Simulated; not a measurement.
# CH₄BClO: single points with varied inputs

How do the results and run time of CH₄BClO respond when the settings are drawn wide?

The runs use an electronic-structure code, Gaussian basis; the settings change from run to run.

## 1. The geometry

The structure was relaxed beforehand with PBE0-D4 in a triple-zeta def2 set.

SMILES `OBCCl`, 8 atoms, charge 0, spin multiplicity 1.

Atoms are counted from 1 here; the program's logs count them from 0.

Bond lengths: O1–B2 1.340 Å, O1–H5 0.969 Å, B2–C3 1.576 Å, B2–H6 1.198 Å, C3–Cl4 1.791 Å, C3–H7 1.092 Å, C3–H8 1.092 Å. Angles: B2–O1–H5 111.2°, O1–B2–C3 122.2°, O1–B2–H6 118.2°, C3–B2–H6 119.5°, B2–C3–Cl4 112.6°, B2–C3–H7 111.2°, B2–C3–H8 111.2°, Cl4–C3–H7 107.3°, Cl4–C3–H8 107.3°, H7–C3–H8 106.9°.

As a file:

```xyz
8

O    -0.61792    1.52376   -0.43217
B     0.08507    0.74403    0.40048
C     0.28970   -0.79622    0.13760
Cl   -0.51139   -1.35131   -1.36481
H    -0.96185    1.01514   -1.18178
H     0.56952    1.24654    1.37416
H    -0.11100   -1.39411    0.95943
H     1.34997   -1.04492    0.05139
```

## 2. B3LYP5/ANO-RCC-VTZP

Options: charge +1, multiplicity 2, restricted open-shell orbitals.

in.yaml

```yaml
crystal:
  periodic: [false, false, false]
  atoms:
    - {symbol: O, position_ang: [-0.617917, 1.523757, -0.432170]}
    - {symbol: B, position_ang: [0.085071, 0.744029, 0.400478]}
    - {symbol: C, position_ang: [0.289699, -0.796218, 0.137604]}
    - {symbol: Cl, position_ang: [-0.511388, -1.351313, -1.364810]}
    - {symbol: H, position_ang: [-0.961851, 1.015136, -1.181783]}
    - {symbol: H, position_ang: [0.569518, 1.246542, 1.374162]}
    - {symbol: H, position_ang: [-0.111002, -1.394114, 0.959432]}
    - {symbol: H, position_ang: [1.349970, -1.044920, 0.051387]}
basis:
  gaussian: {orbitals: ANO-RCC-VTZP}
total_charge: 1
magnetization: {spin_polarized: false, initial_magnetization: 1}
hamiltonian: {xc: {name: B3LYP5}}
output: {forces: true}
```

On the command line:

```
dft run in.yaml --threads 2 --pin off --events-out ev --progress --plain --max-ram 4352MiB
```

The program printed, cut to the lines that bear on the results:

```text
Functional definition: B3LYP5
  name "B3LYP5"
  cite "Stephens, Devlin, Chabalowski & Frisch, J. Phys. Chem. 98, 11623 (1994) doi:10.1021/j100096a001"
  cite "Becke, Phys. Rev. A 38, 3098 (1988) doi:10.1103/PhysRevA.38.3098"
  cite "Lee, Yang & Parr, Phys. Rev. B 37, 785 (1988) doi:10.1103/PhysRevB.37.785"
  cite "Vosko, Wilk & Nusair, Can. J. Phys. 58, 1200 (1980) doi:10.1139/p80-159"
[...]
1272 factors; their error is unknown
[...]
mean field -16378.47536737 eV, -601.8978680214 hartree, gradient 1.2e-5 eV, S^2 0.750000; 6 other end points of the search recorded, 0 dependent functions left out
[...]
reference -16378.47562669 eV, -601.8978775512 hartree; 20, 19 occupied and 160, 161 virtual orbitals, 1272 factors
Total energy: -16378.47562669 eV, -601.8978775512 hartree
Relativity: scalar
Atom 0 at    -0.617917     1.523757    -0.432170 Å, force     0.758751    -1.557312     0.623425 eV/Å
Atom 1 at     0.085071     0.744029     0.400478 Å, force    -1.346466     3.399485    -0.862658 eV/Å
Atom 2 at     0.289699    -0.796218     0.137604 Å, force     0.208690    -3.187289    -0.887139 eV/Å
Atom 3 at    -0.511388    -1.351313    -1.364810 Å, force     0.562444    -0.034769     0.892430 eV/Å
Atom 4 at    -0.961851     1.015136    -1.181783 Å, force    -0.306070     1.035688    -0.095298 eV/Å
Atom 5 at     0.569518     1.246542     1.374162 Å, force     0.333231    -0.525154     0.335150 eV/Å
Atom 6 at    -0.111002    -1.394114     0.959432 Å, force    -0.395166     0.365095     0.177035 eV/Å
Atom 7 at     1.349970    -1.044920     0.051387 Å, force     0.184587     0.504255    -0.182945 eV/Å
Dipole moment:     0.246997    -0.271504     0.293042 e Å
```

Run time: 31 s. Hardware: 2 threads of Arm Neoverse V2, shared host; peak memory 0.79 GiB.

Largest force 3.757 eV/Å.

## 3. rPW86-PBE/ANO-RCC-VTZP

This run has charge -1, multiplicity 2, D3(BJ) dispersion.

in.yaml: that of step 2 with these lines changed.

```diff
@@ -13,5 +13,4 @@
   gaussian: {orbitals: ANO-RCC-VTZP}
-total_charge: 1
-magnetization: {spin_polarized: false, initial_magnetization: 1}
-hamiltonian: {xc: {name: B3LYP5}}
-output: {forces: true}
+total_charge: -1
+magnetization: {spin_polarized: true, initial_magnetization: 1}
+hamiltonian: {xc: {name: rPW86-PBE}, dispersion: d3bj}
```

Launched as before.

The program printed:

```text
Functional definition: rPW86-PBE
  name "rPW86-PBE"
  cite "Murray, Lee & Langreth, J. Chem. Theory Comput. 5, 2754 (2009) doi:10.1021/ct900365q"
  cite "Perdew, Burke & Ernzerhof, Phys. Rev. Lett. 77, 3865 (1996) doi:10.1103/PhysRevLett.77.3865"
  parent pbe
  exchange = rpw86_x
  correlation = pbe_c
1260 factors; their error is unknown
mean field evaluation 1: about -16401.9195 eV, gradient 4.0e1 eV
mean field evaluation 2: about -16350.6303 eV, gradient 1.0e2 eV
mean field evaluation 4: about -16409.5842 eV, gradient 1.6e1 eV
mean field evaluation 8: about -16410.7434 eV, gradient 3.2e-1 eV
mean field evaluation 16: about -16410.7206 eV, gradient 3.4e-3 eV
mean field evaluation 32: about -16409.8883 eV, gradient 3.3e0 eV
mean field evaluation 64: about -16410.3744 eV, gradient 1.2e0 eV
mean field -16410.72058767 eV, -603.0828580110 hartree, gradient 6.8e-6 eV, S^2 0.750304; 10 other end points of the search recorded, 0 dependent functions left out
reference -16410.72068986 eV, -603.0828617665 hartree; 21, 20 occupied and 159, 160 virtual orbitals, 1260 factors
Total energy: -16410.86684283 eV, -603.0882327888 hartree
Relativity: scalar
```

Wall time 57 s (2 threads of Arm Neoverse V2, shared host); peak memory 0.71 GiB.

⟨S²⟩ 0.750.

## 4. B97/cc-pVTZ-DK

in.yaml: that of step 3 with these lines changed.

```diff
@@ -12,5 +12,4 @@
 basis:
-  gaussian: {orbitals: ANO-RCC-VTZP}
-total_charge: -1
-magnetization: {spin_polarized: true, initial_magnetization: 1}
-hamiltonian: {xc: {name: rPW86-PBE}, dispersion: d3bj}
+  gaussian: {orbitals: cc-pVTZ-DK}
+hamiltonian: {xc: {name: B97}}
+output: {forces: true}
```

Launched as before.

The program printed, cut to the lines that bear on the results:

```text
Functional definition: B97
  name "B97"
  cite "Becke, J. Chem. Phys. 107, 8554 (1997) doi:10.1063/1.475007"
[...]
      + integral(e_c_pw_opposite_spin*poly(b97_u_opposite, cos0, cos1, cos2))
1075 factors; their error is unknown
[...]
mean field -16389.46385955 eV, -602.3016876609 hartree, gradient 2.7e-5 eV, S^2 0.000000; 0 other end points of the search recorded, 0 dependent functions left out
[...]
reference -16389.46388184 eV, -602.3016884800 hartree; 20, 20 occupied and 160, 160 virtual orbitals, 1075 factors
Total energy: -16389.46388184 eV, -602.3016884800 hartree
Relativity: scalar
Atom 0 at    -0.617917     1.523757    -0.432170 Å, force    -0.121735     0.192363    -0.122010 eV/Å
Atom 1 at     0.085071     0.744029     0.400478 Å, force     0.107688     0.034597     0.186537 eV/Å
Atom 2 at     0.289699    -0.796218     0.137604 Å, force     0.255500     0.033321     0.424103 eV/Å
Atom 3 at    -0.511388    -1.351313    -1.364810 Å, force    -0.237965    -0.227519    -0.470570 eV/Å
Atom 4 at    -0.961851     1.015136    -1.181783 Å, force    -0.008459     0.021482    -0.005171 eV/Å
Atom 5 at     0.569518     1.246542     1.374162 Å, force    -0.016950    -0.010275    -0.031417 eV/Å
Atom 6 at    -0.111002    -1.394114     0.959432 Å, force     0.001871    -0.024143     0.014825 eV/Å
Atom 7 at     1.349970    -1.044920     0.051387 Å, force     0.020050    -0.019825     0.003702 eV/Å
Dipole moment:     0.108328    -0.152393     0.115562 e Å
```

It took 7.5 s on 2 threads of Arm Neoverse V2, shared host; peak memory 0.42 GiB.

Largest force 0.574 eV/Å, dipole 1.06 D.

## 5. wB97M-V/def2-TZVPP

This run has atoms shaken by 0.08 Å.

in.yaml

```yaml
crystal:
  periodic: [false, false, false]
  atoms:
    - {symbol: O, position_ang: [-0.539732, 1.421837, -0.478923]}
    - {symbol: B, position_ang: [0.162239, 0.633092, 0.342278]}
    - {symbol: C, position_ang: [0.317014, -0.748943, 0.107564]}
    - {symbol: Cl, position_ang: [-0.645430, -1.419692, -1.438978]}
    - {symbol: H, position_ang: [-1.134709, 1.186660, -1.245380]}
    - {symbol: H, position_ang: [0.578623, 1.197412, 1.373992]}
    - {symbol: H, position_ang: [-0.047866, -1.377370, 1.043727]}
    - {symbol: H, position_ang: [1.365777, -0.914331, 0.117804]}
basis:
  gaussian: {orbitals: def2-TZVPP}
hamiltonian: {xc: {name: wB97M-V}}
```

Launched as before.

The program printed, cut to the lines that bear on the results:

```text
Functional definition: wB97M-V
  name "wB97M-V"
  cite "Mardirossian & Head-Gordon, J. Chem. Phys. 144, 214110 (2016) doi:10.1063/1.4952647"
  cite "Becke, J. Chem. Phys. 107, 8554 (1997) doi:10.1063/1.475007"
  cite "Vydrov & Van Voorhis, J. Chem. Phys. 133, 244103 (2010) doi:10.1063/1.3521275"
  # Of w^i u^j: cxij and so on, Table III.
[...]
  gx(w, u) = 1 - cx + cx01*u + cx10*w
  gss(w, u) = css00 + css04*u^4 + css10*w + css20*w^2 + css43*w^4*u^3
  gos(w, u) = cos00 + cos10*w + (cos20 + cos21*u)*w^2 + (cos60 + cos61*u)*w^6
[...]
      + integral(e_c_pw_mod_opposite_spin*gos(b97_w_opposite, b97_u_opposite)) + vv10(b, c)
1046 factors; their error is unknown
235 factors; integrals over basis functions are off by at most 3.1e-5 eV
[...]
mean field -16348.32886991 eV, -600.7900046739 hartree, gradient 5.7e-5 eV, S^2 0.000000; 0 other end points of the search recorded, 0 dependent functions left out
reference -16348.32891515 eV, -600.7900063364 hartree; 20, 20 occupied and 171, 171 virtual orbitals, 1046 factors
Total energy: -16348.32891515 eV, -600.7900063364 hartree
```

Run time: 8.5 s. Hardware: 2 threads of Arm Neoverse V2, shared host; peak memory 0.51 GiB.

## 6. PBE0-DH/6-31G*

Set apart from the defaults: atoms shaken by 0.08 Å, relativity set to none.

in.yaml

```yaml
crystal:
  periodic: [false, false, false]
  atoms:
    - {symbol: O, position_ang: [-0.591493, 1.546438, -0.305854]}
    - {symbol: B, position_ang: [0.103969, 0.722743, 0.401105]}
    - {symbol: C, position_ang: [0.325639, -0.885146, 0.066025]}
    - {symbol: Cl, position_ang: [-0.562444, -1.436060, -1.411098]}
    - {symbol: H, position_ang: [-0.899144, 0.954306, -1.389628]}
    - {symbol: H, position_ang: [0.468143, 1.145824, 1.381390]}
    - {symbol: H, position_ang: [-0.006811, -1.455886, 0.986939]}
    - {symbol: H, position_ang: [1.397707, -1.086513, 0.039800]}
basis:
  gaussian: {orbitals: "6-31G*"}
hamiltonian: {xc: {name: PBE0-DH}, pseudopotentials: {relativity: none}}
```

Launched as before.

The program printed, cut to the lines that bear on the results:

```text
Functional definition: PBE0-DH
  name "PBE0-DH"
  cite "Brémond & Adamo, J. Chem. Phys. 135, 024106 (2011) doi:10.1063/1.3604569"
  cite "Perdew, Burke & Ernzerhof, Phys. Rev. Lett. 77, 3865 (1996) doi:10.1103/PhysRevLett.77.3865"
[...]
705 factors; integrals over basis functions are off by at most 7.0e-4 eV
[...]
mean field -16335.57120965 eV, -600.3211693066 hartree, gradient 2.4e-6 eV, S^2 0.000000; 0 other end points of the search recorded, 0 dependent functions left out
8 core orbitals not correlated: weight in the atoms' cores, before any rotation towards them, 1.000 or more for the frozen orbitals, at most 0.000 for the correlated occupied ones
reference -16335.57122084 eV, -600.3211697182 hartree; 12, 12 occupied and 52, 52 virtual orbitals, 705 factors
second order -17.95671119 eV of doubles, -0.00000000 eV of singles
Total energy: -16337.81580974 eV, -600.4036568388 hartree
```

It took 1.4 s on 2 threads of Arm Neoverse V2, shared host.

## 7. r2SCAN/def2-SVPD

Options: high accuracy.

in.yaml

```yaml
crystal:
  periodic: [false, false, false]
  atoms:
    - {symbol: O, position_ang: [-0.617917, 1.523757, -0.432170]}
    - {symbol: B, position_ang: [0.085071, 0.744029, 0.400478]}
    - {symbol: C, position_ang: [0.289699, -0.796218, 0.137604]}
    - {symbol: Cl, position_ang: [-0.511388, -1.351313, -1.364810]}
    - {symbol: H, position_ang: [-0.961851, 1.015136, -1.181783]}
    - {symbol: H, position_ang: [0.569518, 1.246542, 1.374162]}
    - {symbol: H, position_ang: [-0.111002, -1.394114, 0.959432]}
    - {symbol: H, position_ang: [1.349970, -1.044920, 0.051387]}
basis:
  gaussian: {orbitals: def2-SVPD}
hamiltonian: {xc: {name: r2SCAN}}
accuracy: high
output: {forces: true}
```

Same command.

The program printed, cut to the lines that bear on the results:

```text
Functional definition: r2SCAN
  name "r2SCAN"
  cite "Furness, Kaplan, Ning, Perdew & Sun, J. Phys. Chem. Lett. 11, 8208 (2020) doi:10.1021/acs.jpclett.0c02405"
  cite "Furness, Kaplan, Ning, Perdew & Sun, J. Phys. Chem. Lett. 11, 9248 (2020) doi:10.1021/acs.jpclett.0c03077"
  parent r2scan
[...]
2441 factors; integrals over basis functions are off by at most 3.8e-9 eV
[...]
mean field -16340.28574159 eV, -600.4944251600 hartree, gradient 3.9e-8 eV, S^2 0.000000; 0 other end points of the search recorded, 0 dependent functions left out
[...]
reference -16340.28574275 eV, -600.4944252025 hartree; 20, 20 occupied and 102, 102 virtual orbitals, 2441 factors
Total energy: -16340.28574275 eV, -600.4944252025 hartree
Atom 0 at    -0.617917     1.523757    -0.432170 Å, force    -0.029527     0.150506     0.010446 eV/Å
Atom 1 at     0.085071     0.744029     0.400478 Å, force     0.023761    -0.051558     0.018175 eV/Å
Atom 2 at     0.289699    -0.796218     0.137604 Å, force     0.013752     0.265385     0.124342 eV/Å
Atom 3 at    -0.511388    -1.351313    -1.364810 Å, force    -0.206332    -0.137539    -0.385139 eV/Å
Atom 4 at    -0.961851     1.015136    -1.181783 Å, force    -0.093888    -0.076650    -0.180497 eV/Å
Atom 5 at     0.569518     1.246542     1.374162 Å, force     0.096360     0.081311     0.186311 eV/Å
Atom 6 at    -0.111002    -1.394114     0.959432 Å, force    -0.091525    -0.161020     0.230854 eV/Å
Atom 7 at     1.349970    -1.044920     0.051387 Å, force     0.287398    -0.070435    -0.004491 eV/Å
Dipole moment:     0.124000    -0.166417     0.135408 e Å
```

Run time: 12 s. Hardware: 2 threads of Arm Neoverse V2, shared host; peak memory 0.42 GiB.

Largest force 0.458 eV/Å, dipole 1.19 D.

## 8. BCCD(T)/def2-mTZVP

Options: atoms shaken by 0.15 Å, correlated electrons set to outside_noble_gas, high accuracy.

in.yaml

```yaml
crystal:
  periodic: [false, false, false]
  atoms:
    - {symbol: O, position_ang: [-0.741387, 1.459403, -0.441964]}
    - {symbol: B, position_ang: [-0.057382, 0.925441, 0.416071]}
    - {symbol: C, position_ang: [0.390967, -0.940940, 0.153625]}
    - {symbol: Cl, position_ang: [-0.667039, -1.501958, -1.460143]}
    - {symbol: H, position_ang: [-1.212086, 0.946094, -1.030925]}
    - {symbol: H, position_ang: [0.552464, 1.186010, 1.531118]}
    - {symbol: H, position_ang: [-0.152655, -1.100005, 0.948373]}
    - {symbol: H, position_ang: [1.383587, -1.055499, -0.271947]}
basis:
  gaussian: {orbitals: def2-mTZVP}
hamiltonian: {xc: {name: HF}}
correlation: {method: bccd_t, electrons: outside_noble_gas}
accuracy: high
```

Same command.

The program printed, cut to the lines that bear on the results:

```text
Functional definition: HF
  name "HF"
  cite "Fock, Z. Phys. 61, 126 (1930) doi:10.1007/BF01340294"
  parent pbe
[...]
1951 factors; integrals over basis functions are off by at most 4.2e-9 eV
[...]
mean field -16306.18746048 eV, -599.2413364418 hartree, gradient 2.4e-8 eV, S^2 0.000000; 0 other end points of the search recorded, 0 dependent functions left out
8 core orbitals not correlated: weight in the atoms' cores, before any rotation towards them, 1.000 or more for the frozen orbitals, at most 0.000 for the correlated occupied ones
reference -16306.18746048 eV, -599.2413364418 hartree; 12, 12 occupied and 76, 76 virtual orbitals, 1951 factors
second order -14.96145928 eV of doubles, -0.00000000 eV of singles
cycle   1  -15.43781675 eV  change   -4.8e-1 eV  update   9.5e-2
[...]
cycle  23  -15.90374638 eV  change   1.0e-10 eV  update   1.3e-9
perturbative correction -0.56128000 eV, -0.0206266595 hartree
Total energy: -16322.65248686 eV, -599.8464150008 hartree
```

Wall time 18 s (2 threads of Arm Neoverse V2, shared host); peak memory 0.84 GiB.

## 9. r2SCAN50/6-31++G**

in.yaml

```yaml
crystal:
  periodic: [false, false, false]
  atoms:
    - {symbol: O, position_ang: [-0.617917, 1.523757, -0.432170]}
    - {symbol: B, position_ang: [0.085071, 0.744029, 0.400478]}
    - {symbol: C, position_ang: [0.289699, -0.796218, 0.137604]}
    - {symbol: Cl, position_ang: [-0.511388, -1.351313, -1.364810]}
    - {symbol: H, position_ang: [-0.961851, 1.015136, -1.181783]}
    - {symbol: H, position_ang: [0.569518, 1.246542, 1.374162]}
    - {symbol: H, position_ang: [-0.111002, -1.394114, 0.959432]}
    - {symbol: H, position_ang: [1.349970, -1.044920, 0.051387]}
basis:
  gaussian: {orbitals: "6-31++G**"}
hamiltonian: {xc: {name: r2SCAN50}}
```

The command is unchanged.

The program printed, cut to the lines that bear on the results:

```text
Functional definition: r2SCAN50
  name "r2SCAN50"
  cite "Bursch, Neugebauer, Ehlert & Grimme, J. Chem. Phys. 156, 134105 (2022) doi:10.1063/5.0086040"
  cite "Furness, Kaplan, Ning, Perdew & Sun, J. Phys. Chem. Lett. 11, 8208 (2020) doi:10.1021/acs.jpclett.0c02405"
  cite "Furness, Kaplan, Ning, Perdew & Sun, J. Phys. Chem. Lett. 11, 9248 (2020) doi:10.1021/acs.jpclett.0c03077"
  parent r2scan
[...]
1130 factors; their error is unknown
[...]
mean field -16345.52746305 eV, -600.6870548705 hartree, gradient 2.3e-5 eV, S^2 0.000000; 0 other end points of the search recorded, 0 dependent functions left out
reference -16345.52748222 eV, -600.6870555752 hartree; 20, 20 occupied and 84, 84 virtual orbitals, 1130 factors
Total energy: -16345.52748222 eV, -600.6870555752 hartree
```

Run time: 3.1 s. Hardware: 2 threads of Arm Neoverse V2, shared host.

## 10. B3LYP/def2-TZVP

Options: a grid of angular degree 23, relativity set to scalar.

in.yaml: that of step 9 with these lines changed.

```diff
@@ -12,3 +12,4 @@
 basis:
-  gaussian: {orbitals: "6-31++G**"}
-hamiltonian: {xc: {name: r2SCAN50}}
+  gaussian: {orbitals: def2-TZVP, final_grid: {core_spheres: 8, valence_spheres: 7, degree: 23}}
+hamiltonian: {xc: {name: B3LYP}, pseudopotentials: {relativity: scalar}}
+output: {forces: true}
```

The command is unchanged.

The program printed, cut to the lines that bear on the results:

```text
Functional definition: B3LYP
  name "B3LYP"
  cite "Stephens, Devlin, Chabalowski & Frisch, J. Phys. Chem. 98, 11623 (1994) doi:10.1021/j100096a001"
  cite "Becke, Phys. Rev. A 38, 3098 (1988) doi:10.1103/PhysRevA.38.3098"
  cite "Lee, Yang & Parr, Phys. Rev. B 37, 785 (1988) doi:10.1103/PhysRevB.37.785"
  cite "Vosko, Wilk & Nusair, Can. J. Phys. 58, 1200 (1980) doi:10.1139/p80-159"
[...]
939 factors; their error is unknown
[...]
mean field -16388.24741826 eV, -602.2569842679 hartree, gradient 6.9e-5 eV, S^2 0.000000; 0 other end points of the search recorded, 0 dependent functions left out
[...]
reference -16388.24769243 eV, -602.2569943434 hartree; 20, 20 occupied and 134, 134 virtual orbitals, 939 factors
Total energy: -16388.24769243 eV, -602.2569943434 hartree
Relativity: scalar
Atom 0 at    -0.617917     1.523757    -0.432170 Å, force    -0.023839     0.128813     0.011253 eV/Å
Atom 1 at     0.085071     0.744029     0.400478 Å, force     0.116165     0.035987     0.200710 eV/Å
Atom 2 at     0.289699    -0.796218     0.137604 Å, force     0.214593     0.047898     0.363839 eV/Å
Atom 3 at    -0.511388    -1.351313    -1.364810 Å, force    -0.181305    -0.185003    -0.363055 eV/Å
Atom 4 at    -0.961851     1.015136    -1.181783 Å, force    -0.068506    -0.009630    -0.113848 eV/Å
Atom 5 at     0.569518     1.246542     1.374162 Å, force    -0.037529    -0.036158    -0.074522 eV/Å
Atom 6 at    -0.111002    -1.394114     0.959432 Å, force     0.019718     0.016120    -0.030628 eV/Å
Atom 7 at     1.349970    -1.044920     0.051387 Å, force    -0.039298     0.001972     0.006250 eV/Å
Dipole moment:     0.114587    -0.173284     0.117617 e Å
```

Wall time 2 s (2 threads of Arm Neoverse V2, shared host).

Largest force 0.446 eV/Å, dipole 1.15 D.

## 11. The runs in one table

| level | charge | multiplicity | geometry | functions | energy (eV) | time |
| --- | --- | --- | --- | --- | --- | --- |
| B3LYP5/ANO-RCC-VTZP | 1 | 2 | relaxed | 180 | -16378.476 | 31 s |
| rPW86-PBE/ANO-RCC-VTZP | -1 | 2 | relaxed | 180 | -16410.867 | 57 s |
| B97/cc-pVTZ-DK | 0 | 1 | relaxed | 180 | -16389.464 | 7.5 s |
| wB97M-V/def2-TZVPP | 0 | 1 | shaken | 191 | -16348.329 | 8.5 s |
| PBE0-DH/6-31G* | 0 | 1 | shaken | 72 | -16337.816 | 1.4 s |
| r2SCAN/def2-SVPD | 0 | 1 | relaxed | 122 | -16340.286 | 12 s |
| BCCD(T)/def2-mTZVP | 0 | 1 | shaken | 96 | -16322.652 | 18 s |
| r2SCAN50/6-31++G** | 0 | 1 | relaxed | 104 | -16345.527 | 3.1 s |
| B3LYP/def2-TZVP | 0 | 1 | relaxed | 154 | -16388.248 | 2 s |

## 12. Results

| quantity | value |
| --- | --- |
| runs | 9 |
| quickest | PBE0-DH/6-31G*, 1.4 s |
| slowest | rPW86-PBE/ANO-RCC-VTZP, 57 s |
| spread of total energies, same state and geometry | 49.2 eV |
| dipole, same state and geometry | 1.06 to 1.19 D |

**Reading.** rPW86-PBE/ANO-RCC-VTZP took 41 times as long as PBE0-DH/6-31G*. The jobs differ in tasks and options as well as level. The totals spread over 49 eV; they can't be compared across methods or bases. Some of these runs are scalar-relativistic and others not, which shifts the totals of all-electron atoms past neon by eV; core potentials, where a basis has them, take the core out of the total altogether. At the PBE0-D4/def2-TZVP geometry and in the same state, runs without warnings or point charges leave forces up to 0.57 eV/Å (B97/cc-pVTZ-DK). At that geometry and state the dipole changes by 13 % between the lowest and highest value.
